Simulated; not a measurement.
# AlClH₅PSi: trial inputs and their diagnosis

Aim: try 3 inputs for AlClH₅PSi as typed, read how each ends, and find what has to change.

The runs use an electronic-structure code, Gaussian basis; the settings change from run to run.

**1. The geometry**

The structure was relaxed beforehand with PBE0-D4 in a triple-zeta def2 set.

SMILES `P[SiH2][AlH][Cl]`, 9 atoms, charge 0, spin multiplicity 1.

Atoms are counted from 1 here; the program's logs count them from 0.

Bond lengths: P1–Si2 2.274 Å, P1–H5 1.422 Å, P1–H6 1.422 Å, Si2–Al3 2.431 Å, Si2–H7 1.490 Å, Si2–H8 1.489 Å, Al3–Cl4 2.106 Å, Al3–H9 1.581 Å. Angles: Si2–P1–H5 94.8°, Si2–P1–H6 94.5°, H5–P1–H6 93.4°, P1–Si2–Al3 108.5°, P1–Si2–H7 106.4°, P1–Si2–H8 106.3°, Al3–Si2–H7 114.1°, Al3–Si2–H8 113.0°, H7–Si2–H8 108.1°, Si2–Al3–Cl4 115.3°, Si2–Al3–H9 127.7°, Cl4–Al3–H9 116.6°.

**2. Try 1**

The input, in.yaml:

```yaml
crystal:
  periodic: [false, false, false]
  atoms:
    - {symbol: P, position_ang: [-1.574944, 1.735056, 0.090120]}
    - {symbol: Si, position_ang: [-0.197523, 0.127488, 1.227347]}
    - {symbol: Al, position_ang: [1.338996, -0.658971, -0.453915]}
    - {symbol: Cl, position_ang: [0.471728, -2.192017, -1.973724]}
    - {symbol: H, position_ang: [-0.502276, 2.048476, -0.216875]}
    - {symbol: H, position_ang: [-1.947093, 0.918646, -1.232074]}
    - {symbol: H, position_ang: [0.205631, 0.899734, 2.007250]}
    - {symbol: H, position_ang: [-1.265638, -1.083441, 1.385690]}
    - {symbol: H, position_ang: [3.034586, -0.774643, -0.815394]}
basis:
  gaussian: {orbitals: aug-cc-pVTZ}
magnetization: {spin_polarized: true, initial_magnetization: 1}
hamiltonian: {xc: {name: HF}}
correlation: {method: mp2}
```

Command:

```sh
dft run in.yaml --threads 2 --pin off --events-out ev --progress --plain --max-ram 4352MiB
```

Standard output:

```text
Error: a molecule whose nuclei and cores have a total charge of 64 cannot have a net charge of 0 together with 1 unpaired electrons
```

Run time: 0.05 s. Hardware: 2 threads of AMD EPYC 9B45, shared host.

Diagnosis: Refused before any calculation. The number of unpaired electrons doesn't fit the electron count. Its coordinates are also moved off the relaxed structure. Fix: make charge and initial_magnetization agree: an even electron count takes an even number of unpaired electrons.

**3. Try 2**

The input, in.yaml:

```yaml
crystal:
  periodic: [false, false, false]
  atoms:
    - {symbol: P, position_ang: [-3.456284, 3.141974, 0.076283]}
    - {symbol: Si, position_ang: [-0.542612, -0.239950, 2.334906]}
    - {symbol: Al, position_ang: [3.069919, -1.997816, -1.195825]}
    - {symbol: Cl, position_ang: [1.441758, -4.905448, -4.413923]}
    - {symbol: H, position_ang: [-1.074390, 4.780388, -1.120832]}
    - {symbol: H, position_ang: [-3.835507, 1.444522, -2.523204]}
    - {symbol: H, position_ang: [0.755299, 1.254718, 4.947935]}
    - {symbol: H, position_ang: [-2.539082, -2.606457, 3.406062]}
    - {symbol: H, position_ang: [6.375379, -0.973791, -1.549462]}
basis:
  gaussian: {orbitals: aug-cc-pVTZ}
hamiltonian: {xc: {name: HF}}
correlation: {method: mp2}
accuracy: high
output: {forces: true}
```

The command is unchanged.

Standard output:

```text
Functional definition: HF
  name "HF"
  cite "Fock, Z. Phys. 61, 126 (1930) doi:10.1007/BF01340294"
  parent pbe
  exchange = exact_x
  correlation = 0
4822 factors; integrals over basis functions are off by at most 8.2e-8 eV
mean field evaluation 1: about -36254.1137 eV, gradient 4.1e1 eV
mean field evaluation 2: about -36254.1213 eV, gradient 4.1e1 eV
mean field evaluation 4: about -36248.7782 eV, gradient 5.2e1 eV
mean field evaluation 8: about -36263.9152 eV, gradient 2.3e1 eV
mean field evaluation 16: about -36268.8956 eV, gradient 7.1e-1 eV
mean field evaluation 32: about -36268.9267 eV, gradient 3.1e-2 eV
mean field evaluation 64: about -36268.9266 eV, gradient 9.6e-2 eV
mean field evaluation 96: about -36268.9170 eV, gradient 1.8e-1 eV
mean field evaluation 128: about -36268.9258 eV, gradient 3.1e-1 eV
mean field evaluation 160: about -36268.3910 eV, gradient 3.0e0 eV
mean field evaluation 192: about -36258.3916 eV, gradient 3.1e1 eV
mean field evaluation 224: about -36266.5217 eV, gradient 3.9e0 eV
mean field evaluation 256: about -36268.9259 eV, gradient 1.7e-1 eV
mean field evaluation 288: about -36268.9649 eV, gradient 3.1e-2 eV
mean field evaluation 320: about -36266.2406 eV, gradient 2.1e1 eV
mean field evaluation 352: about -36268.9580 eV, gradient 1.1e-1 eV
Error: SIGTERM received: run cancelled behind 353 evaluations of the mean field
```

It took 91 s on 2 threads of AMD EPYC 9B45, shared host.

What is wrong: Time ran out. The geometry is stretched to more than twice its size. The shortest distance is 3.13 Å (P1–H6), against 1.42 Å in the relaxed molecule. Cure: use the relaxed coordinates.

**4. Try 3**

The input, in.yaml:

```yaml
crystal:
  periodic: [false, false, false]
  atoms:
    - {symbol: P, position_ang: [-1.571038, 1.428170, 0.034674]}
    - {symbol: Si, position_ang: [-0.246642, -0.109068, 1.061321]}
    - {symbol: Al, position_ang: [1.395418, -0.908098, -0.543557]}
    - {symbol: Cl, position_ang: [0.655344, -2.229749, -2.006329]}
    - {symbol: H, position_ang: [-0.488359, 2.172904, -0.509469]}
    - {symbol: H, position_ang: [-1.743412, 0.656601, -1.146911]}
    - {symbol: H, position_ang: [0.343318, 0.570327, 2.249061]}
    - {symbol: H, position_ang: [-1.154128, -1.184753, 1.548210]}
    - {symbol: H, position_ang: [2.897900, -0.442632, -0.704301]}
basis:
  gaussian: {orbitals: cc-pVTZ-rifit}
hamiltonian: {xc: {name: r2SCANh}, dispersion: d3bjatm}
accuracy: high
output: {forces: true}
```

The command is unchanged.

Standard output:

```text
Functional definition: r2SCANh
  name "r2SCANh"
  cite "Bursch, Neugebauer, Ehlert & Grimme, J. Chem. Phys. 156, 134105 (2022) doi:10.1063/5.0086040"
  cite "Furness, Kaplan, Ning, Perdew & Sun, J. Phys. Chem. Lett. 11, 8208 (2020) doi:10.1021/acs.jpclett.0c02405"
  cite "Furness, Kaplan, Ning, Perdew & Sun, J. Phys. Chem. Lett. 11, 9248 (2020) doi:10.1021/acs.jpclett.0c03077"
  parent r2scan
  parameter a = 0.1
  parameter k0 = 0.174
  parameter k1 = 0.065
  parameter a1 = 4.9479
  exchange = (1 - a)*r2scan_x(k0 = k0, k1 = k1, a1 = a1) + a*exact_x
  correlation = r2scan_c
Error: with its integrals the run needs 18.34 GiB of memory, and 4.25 GiB are given
refused for memory
```

Wall time 1.1 s (2 threads of AMD EPYC 9B45, shared host).

What is wrong: Refused before any calculation. The set cc-pVTZ-rifit is made for fitting, not for orbitals. The message speaks of memory, but more memory would only let a meaningless calculation run. To mend it, name an orbital basis such as cc-pVTZ, and keep the fitting set for the fitting key.

**5. How the tries ended**

```csv
try,level,ended,cause,time
1,MP2/aug-cc-pVTZ,refused,the number of unpaired electrons doesn't fit the electron count,0.05 s
2,MP2/aug-cc-pVTZ,timeout,the geometry is stretched to more than twice its size,91 s
3,r2SCANh/cc-pVTZ-rifit,refused,"the set cc-pVTZ-rifit is made for fitting, not for orbitals",1.1 s
```

**Reading.** 2 refused, 1 timeout. A refusal costs next to no computing time.
